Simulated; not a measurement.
# WS₂: a line through a two-coordinate scan

One line of a two-coordinate grid on WS2 (P-6m2, No. 187; 6 atoms in the cell): amplitude of mode 4 (134 cm⁻¹) is varied, at amplitude of mode 5 (146 cm⁻¹) = −0.018 Å.

Computed with an electronic-structure code (DFT LDA+D3(BJ), scalar-relativistic, plane waves, PAW, unless a step's input says otherwise).

2 further runs of the same task are left out: 2 set aside as unsound or not needed. Runs told in other sessions of the task aren't counted.

**1. The system as given**

The structure is hexagonal, space group P-6m2 (No. 187). The conventional cell has a = 3.099 Å, b = 3.099 Å, c = 16.943 Å, α = 90.00°, β = 90.00°, γ = 120.00°. W (site symmetry -6m2) has 6 S at 2.38 Å in its first shell of neighbours. S (site symmetry 3m) is surrounded by 3 W at 2.38 Å.

As a file:

```cif
data_structure
_symmetry_space_group_name_H-M 'P-6m2'
_symmetry_Int_Tables_number 187
_cell_length_a 3.0988
_cell_length_b 3.0988
_cell_length_c 16.9426
_cell_angle_alpha 90.000
_cell_angle_beta 90.000
_cell_angle_gamma 120.000
_cell_volume 140.89
loop_
_atom_site_label
_atom_site_type_symbol
_atom_site_symmetry_multiplicity
_atom_site_Wyckoff_symbol
_atom_site_fract_x
_atom_site_fract_y
_atom_site_fract_z
_atom_site_occupancy
W1 W 1 c 0.33333 0.66667 0.00000 1
S1 S 2 i 0.66667 0.33333 0.90757 1
```

It goes back to an entry of the Materials Project, which need not be the stable form.

This cell was relaxed beforehand with the same method: volume 46.96 Å³/atom, gap on the mesh 1.99 eV.

**2. The scan**

The energy is mapped over two normal modes frozen in (zone-centre modes of the cell shown, which folds in the wave vector (0, 1/2, 0) of the primitive cell).

First coordinate, amplitude of mode 4 (134 cm⁻¹), largest displacement: 9 values from −0.075 Å. Second coordinate, amplitude of mode 5 (146 cm⁻¹), largest displacement: 9 values from −0.071 Å.

Nothing else is relaxed (the cell and all other modes fixed). Energies count from the relaxed high-symmetry cell. Points are written as (first, second).

The modes come from a phonon run on the reference cell, made beforehand.

The patterns, per unit of each coordinate (Å):

```csv
atom,x1,y1,z1,x2,y2,z2
W1,1.000,0.000,0.000,0.000,0.000,1.000
W2,-1.000,0.000,0.000,0.000,0.000,-1.000
S3,0.940,0.000,0.000,0.000,0.710,0.418
S4,-0.940,0.000,0.000,0.000,-0.710,-0.418
S5,0.940,0.000,0.000,0.000,-0.710,0.418
S6,-0.940,0.000,0.000,0.000,0.710,-0.418
```

**3. The run at (−0.075 Å, −0.018 Å)**

input.yaml reads:

```yaml
crystal:
  lattice:
    - [3.098772652, 0.0, 0.0]
    - [0.0, 5.3672316744, 0.0]
    - [0.0, 0.0, 16.942628177]
  atoms:
    - { symbol: W, position: [-0.0242031309, 0.3333333333, -0.0010506044] }
    - { symbol: W, position: [0.5242031309, 0.8333333333, 0.0010506044] }
    - { symbol: S, position: [0.4772546103, 0.1643120685, 0.9071333359] }
    - { symbol: S, position: [0.0227453897, 0.6690212649, 0.9080106735] }
    - { symbol: S, position: [0.4772546103, 0.1690212649, 0.0919893265] }
    - { symbol: S, position: [0.0227453897, 0.6643120685, 0.0928666641] }
basis:
  ecutwfc: 420
kpoints:
  mp_grid: { grid: [10, 6, 2] }
hamiltonian:
  xc: lda
  pseudopotentials: { kind: paw, paw: { folder: soft_1 } }
  dispersion: d3bj
scf:
  occupations: { method: gaussian, width: 0.05 }
output:
  forces: true
  stress: true
  eigenvalues: true
```

Run with:

```console
$ dft run input.yaml --threads 2 --pin off --max-ram 4096MiB --backend cpu --events-out ev --progress --plain --runs-dir out
```

The program printed, shortened:

```text
Warning: <dir> the record states the generating functional pbe (its physics header spells it `PBE`), which answers neither for hamiltonian.xc's functional nor for the lda family's — results may be inconsistent (PPs are generated against a specific XC)
[...]
Warning: the engine holds no damping parameters fitted to this dispersion correction and functional, so the run takes those fitted to pbe (hamiltonian.dispersion, under Limitations)
Warning: RAYON_NUM_THREADS=2 ignored (pool sized by the plan → 2); use --threads N
[...]
Pseudopotentials: kind: paw
Pseudopotential: W, paw, valence charge 14, recommended cutoff 420 eV (normal), <dir>
Pseudopotential: S, paw, valence charge 6, recommended cutoff 420 eV (normal), <dir>
Functional definition: SPW92
[...]
Crystal: 6 atoms, lattice volume = 281.787 Å³
Basis set: ecut = 420 eV, 5487 PW (Γ)
Bands: 32, of which v1, the nominal top of the filled ones, is band 26 counted from 1 (25 counted from 0)
Symmetry: 2 space group operations
Space group: P21 (ITA 4), of the structure as read, at distance tolerance 6.6e-5 Å
k-points: 48 of 120 (time reversal used)
[...]
SCF iter   1: F=—  HF=-23747.649158 eV  |F-HF|=—  |Δ(HF+E_count)|=         —  Δρ=2.70e-2  dr2=2.74e0  ethr=3.10e-3  ⟨swp⟩=11.8  Hψ=9962  notcnv=0
[...]
SCF iter   9: F=-23746.676778 eV  HF=-23746.676778 eV  |F-HF|=6.07e-9  |Δ(HF+E_count)|=   8.27e-8  Δρ=2.27e-6  dr2=1.59e-8  ethr=1.92e-10  ⟨swp⟩=13.8  Hψ=8302  notcnv=0
[...]
SCF converged after 9 iterations
Free energy (F): -23746.676778 eV
[...]
E sigma→0 (E₀):  -23746.676778 eV
Fermi energy:    1.296154 eV
[...]
--- Forces (eV/Å), atoms counted from 1 ---
  atom   1  W      0.91206278     0.01634371     0.25690688
  atom   2  W     -0.91206278     0.01634371    -0.25690688
  atom   3  S      0.15093649     0.02519811     0.04254811
  atom   4  S     -0.14824827    -0.04154924     0.00646314
  atom   5  S      0.14824827    -0.04154924    -0.00646314
  atom   6  S     -0.15093649     0.02519811    -0.04254811
[...]
--- Stress (GPa, compression-positive) ---
       -0.065301      -0.000000      -0.025778
       -0.000000       0.133926       0.000000
       -0.025778       0.000000      -0.107855
  P = ⅓ Tr σ = -0.0131 GPa (-0.131 kbar)
--- Band table (eV; the first three rows and the last of 48) ---
[...]
```

Run time: 34 s. Hardware: 2 threads of Arm Neoverse N1, shared host; peak memory 0.59 GiB.

On the map this point reads 95 meV.

**4. Grid point (−0.056 Å, −0.018 Å)**

input.yaml reads:

```yaml
crystal:
  lattice:
    - [3.098772652, 0.0, 0.0]
    - [0.0, 5.3672316744, 0.0]
    - [0.0, 0.0, 16.942628177]
  atoms:
    - { symbol: W, position: [-0.0181362127, 0.3333333333, -0.0010506044] }
    - { symbol: W, position: [0.5181362127, 0.8333333333, 0.0010506044] }
    - { symbol: S, position: [0.4829561213, 0.1643120685, 0.9071333359] }
    - { symbol: S, position: [0.0170438787, 0.6690212649, 0.9080106735] }
    - { symbol: S, position: [0.4829561213, 0.1690212649, 0.0919893265] }
    - { symbol: S, position: [0.0170438787, 0.6643120685, 0.0928666641] }
basis:
  ecutwfc: 420
kpoints:
  mp_grid: { grid: [10, 6, 2] }
hamiltonian:
  xc: lda
  pseudopotentials: { kind: paw, paw: { folder: soft_1 } }
  dispersion: d3bj
scf:
  occupations: { method: gaussian, width: 0.05 }
output:
  forces: true
  stress: true
  eigenvalues: true
```

Run with:

```console
$ dft run input.yaml --threads 2 --pin off --max-ram 4096MiB --backend cpu --events-out ev --progress --plain --runs-dir out
```

The program printed, shortened:

```text
Warning: <dir> the record states the generating functional pbe (its physics header spells it `PBE`), which answers neither for hamiltonian.xc's functional nor for the lda family's — results may be inconsistent (PPs are generated against a specific XC)
[...]
Warning: the engine holds no damping parameters fitted to this dispersion correction and functional, so the run takes those fitted to pbe (hamiltonian.dispersion, under Limitations)
Warning: RAYON_NUM_THREADS=2 ignored (pool sized by the plan → 2); use --threads N
[...]
[... 4 set-up lines as earlier in the session ...]
[...]
Crystal: 6 atoms, lattice volume = 281.787 Å³
Basis set: ecut = 420 eV, 5487 PW (Γ)
Bands: 32, of which v1, the nominal top of the filled ones, is band 26 counted from 1 (25 counted from 0)
[... 2 set-up lines as earlier in the session ...]
k-points: 48 of 120 (time reversal used)
[...]
SCF iter   1: F=—  HF=-23747.690864 eV  |F-HF|=—  |Δ(HF+E_count)|=         —  Δρ=2.70e-2  dr2=2.74e0  ethr=3.10e-3  ⟨swp⟩=11.5  Hψ=9883  notcnv=0
[...]
SCF iter   9: F=-23746.716039 eV  HF=-23746.716039 eV  |F-HF|=6.05e-9  |Δ(HF+E_count)|=   7.04e-8  Δρ=2.00e-6  dr2=1.54e-8  ethr=1.92e-10  ⟨swp⟩=13.5  Hψ=8252  notcnv=0
[...]
SCF converged after 9 iterations
Free energy (F): -23746.716039 eV
[...]
E sigma→0 (E₀):  -23746.716039 eV
Fermi energy:    1.319241 eV
[...]
--- Forces (eV/Å), atoms counted from 1 ---
  atom   1  W      0.68388555     0.00929024     0.25690835
  atom   2  W     -0.68388555     0.00929024    -0.25690835
  atom   3  S      0.11330092     0.02810114     0.03491747
  atom   4  S     -0.11128650    -0.03739897    -0.00171491
  atom   5  S      0.11128650    -0.03739897     0.00171491
  atom   6  S     -0.11330092     0.02810114    -0.03491747
[...]
--- Stress (GPa, compression-positive) ---
       -0.047372      -0.000000      -0.019337
       -0.000000       0.069297       0.000000
       -0.019337       0.000000      -0.079707
  P = ⅓ Tr σ = -0.0193 GPa (-0.193 kbar)
--- Band table (eV; the first three rows and the last of 48) ---
[...]
```

Wall time 33 s (2 threads of Arm Neoverse N1, shared host); peak memory 0.59 GiB.

Energy on the map's scale: 56 meV.

**5. Grid point (−0.037 Å, −0.018 Å)**

input.yaml reads:

```yaml
crystal:
  lattice:
    - [3.098772652, 0.0, 0.0]
    - [0.0, 5.3672316744, 0.0]
    - [0.0, 0.0, 16.942628177]
  atoms:
    - { symbol: W, position: [-0.0121015654, 0.3333333333, -0.0010506044] }
    - { symbol: W, position: [0.5121015654, 0.8333333333, 0.0010506044] }
    - { symbol: S, position: [0.4886273051, 0.1643120685, 0.9071333359] }
    - { symbol: S, position: [0.0113726949, 0.6690212649, 0.9080106735] }
    - { symbol: S, position: [0.4886273051, 0.1690212649, 0.0919893265] }
    - { symbol: S, position: [0.0113726949, 0.6643120685, 0.0928666641] }
basis:
  ecutwfc: 420
kpoints:
  mp_grid: { grid: [10, 6, 2] }
hamiltonian:
  xc: lda
  pseudopotentials: { kind: paw, paw: { folder: soft_1 } }
  dispersion: d3bj
scf:
  occupations: { method: gaussian, width: 0.05 }
output:
  forces: true
  stress: true
  eigenvalues: true
```

Run with:

```console
$ dft run input.yaml --threads 2 --pin off --max-ram 4096MiB --backend cpu --events-out ev --progress --plain --runs-dir out
```

The program printed, shortened:

```text
Warning: <dir> the record states the generating functional pbe (its physics header spells it `PBE`), which answers neither for hamiltonian.xc's functional nor for the lda family's — results may be inconsistent (PPs are generated against a specific XC)
[...]
Warning: the engine holds no damping parameters fitted to this dispersion correction and functional, so the run takes those fitted to pbe (hamiltonian.dispersion, under Limitations)
Warning: RAYON_NUM_THREADS=2 ignored (pool sized by the plan → 2); use --threads N
[...]
[... 4 set-up lines as earlier in the session ...]
[...]
Crystal: 6 atoms, lattice volume = 281.787 Å³
Basis set: ecut = 420 eV, 5487 PW (Γ)
Bands: 32, of which v1, the nominal top of the filled ones, is band 26 counted from 1 (25 counted from 0)
[... 2 set-up lines as earlier in the session ...]
k-points: 48 of 120 (time reversal used)
[...]
SCF iter   1: F=—  HF=-23747.720465 eV  |F-HF|=—  |Δ(HF+E_count)|=         —  Δρ=2.71e-2  dr2=2.74e0  ethr=3.10e-3  ⟨swp⟩=11.6  Hψ=9875  notcnv=0
[...]
SCF iter   9: F=-23746.743949 eV  HF=-23746.743949 eV  |F-HF|=4.95e-9  |Δ(HF+E_count)|=   8.47e-8  Δρ=2.08e-6  dr2=1.46e-8  ethr=1.92e-10  ⟨swp⟩=13.7  Hψ=8271  notcnv=0
[...]
SCF converged after 9 iterations
Free energy (F): -23746.743949 eV
[...]
E sigma→0 (E₀):  -23746.743949 eV
Fermi energy:    1.340843 eV
[...]
--- Forces (eV/Å), atoms counted from 1 ---
  atom   1  W      0.45648921     0.00412596     0.25690108
  atom   2  W     -0.45648921     0.00412596    -0.25690108
  atom   3  S      0.07568352     0.03023872     0.02951050
  atom   4  S     -0.07434211    -0.03437247    -0.00751338
  atom   5  S      0.07434211    -0.03437247     0.00751338
  atom   6  S     -0.07568352     0.03023872    -0.02951050
[...]
--- Stress (GPa, compression-positive) ---
       -0.035168      -0.000000      -0.012914
       -0.000000       0.023823       0.000000
       -0.012914       0.000000      -0.059748
  P = ⅓ Tr σ = -0.0237 GPa (-0.237 kbar)
--- Band table (eV; the first three rows and the last of 48) ---
[...]
```

Run time: 33 s. Hardware: 2 threads of Arm Neoverse N1, shared host; peak memory 0.59 GiB.

That is 28 meV from the zero.

**6. The run at (−0.019 Å, −0.018 Å)**

input.yaml reads:

```yaml
crystal:
  lattice:
    - [3.098772652, 0.0, 0.0]
    - [0.0, 5.3672316744, 0.0]
    - [0.0, 0.0, 16.942628177]
  atoms:
    - { symbol: W, position: [-0.0060669181, 0.3333333333, -0.0010506044] }
    - { symbol: W, position: [0.5060669181, 0.8333333333, 0.0010506044] }
    - { symbol: S, position: [0.494298489, 0.1643120685, 0.9071333359] }
    - { symbol: S, position: [0.005701511, 0.6690212649, 0.9080106735] }
    - { symbol: S, position: [0.494298489, 0.1690212649, 0.0919893265] }
    - { symbol: S, position: [0.005701511, 0.6643120685, 0.0928666641] }
basis:
  ecutwfc: 420
kpoints:
  mp_grid: { grid: [10, 6, 2] }
hamiltonian:
  xc: lda
  pseudopotentials: { kind: paw, paw: { folder: soft_1 } }
  dispersion: d3bj
scf:
  occupations: { method: gaussian, width: 0.05 }
output:
  forces: true
  stress: true
  eigenvalues: true
```

Run with:

```console
$ dft run input.yaml --threads 2 --pin off --max-ram 4096MiB --backend cpu --events-out ev --progress --plain --runs-dir out
```

The program printed, shortened:

```text
Warning: <dir> the record states the generating functional pbe (its physics header spells it `PBE`), which answers neither for hamiltonian.xc's functional nor for the lda family's — results may be inconsistent (PPs are generated against a specific XC)
[...]
Warning: the engine holds no damping parameters fitted to this dispersion correction and functional, so the run takes those fitted to pbe (hamiltonian.dispersion, under Limitations)
Warning: RAYON_NUM_THREADS=2 ignored (pool sized by the plan → 2); use --threads N
[...]
[... 4 set-up lines as earlier in the session ...]
[...]
Crystal: 6 atoms, lattice volume = 281.787 Å³
Basis set: ecut = 420 eV, 5487 PW (Γ)
Bands: 32, of which v1, the nominal top of the filled ones, is band 26 counted from 1 (25 counted from 0)
[... 2 set-up lines as earlier in the session ...]
k-points: 48 of 120 (time reversal used)
[...]
SCF iter   1: F=—  HF=-23747.738116 eV  |F-HF|=—  |Δ(HF+E_count)|=         —  Δρ=2.71e-2  dr2=2.74e0  ethr=3.10e-3  ⟨swp⟩=11.4  Hψ=9855  notcnv=0
[...]
SCF iter   9: F=-23746.760725 eV  HF=-23746.760726 eV  |F-HF|=4.72e-9  |Δ(HF+E_count)|=   8.26e-8  Δρ=1.95e-6  dr2=1.27e-8  ethr=1.92e-10  ⟨swp⟩=13.4  Hψ=8254  notcnv=0
[...]
SCF converged after 9 iterations
Free energy (F): -23746.760725 eV
[...]
E sigma→0 (E₀):  -23746.760725 eV
Fermi energy:    1.358074 eV
[...]
--- Forces (eV/Å), atoms counted from 1 ---
  atom   1  W      0.22889130     0.00096068     0.25689349
  atom   2  W     -0.22889130     0.00096068    -0.25689349
  atom   3  S      0.03796381     0.03155281     0.02626604
  atom   4  S     -0.03729405    -0.03252229    -0.01099716
  atom   5  S      0.03729405    -0.03252229     0.01099716
  atom   6  S     -0.03796381     0.03155281    -0.02626604
[...]
--- Stress (GPa, compression-positive) ---
       -0.028042      -0.000000      -0.006478
       -0.000000      -0.003309       0.000000
       -0.006478       0.000000      -0.047760
  P = ⅓ Tr σ = -0.0264 GPa (-0.264 kbar)
--- Band table (eV; the first three rows and the last of 48) ---
[...]
```

It took 33 s on 2 threads of Arm Neoverse N1, shared host; peak memory 0.59 GiB.

On the map this point reads 11 meV.

[end of part 1 of 2]
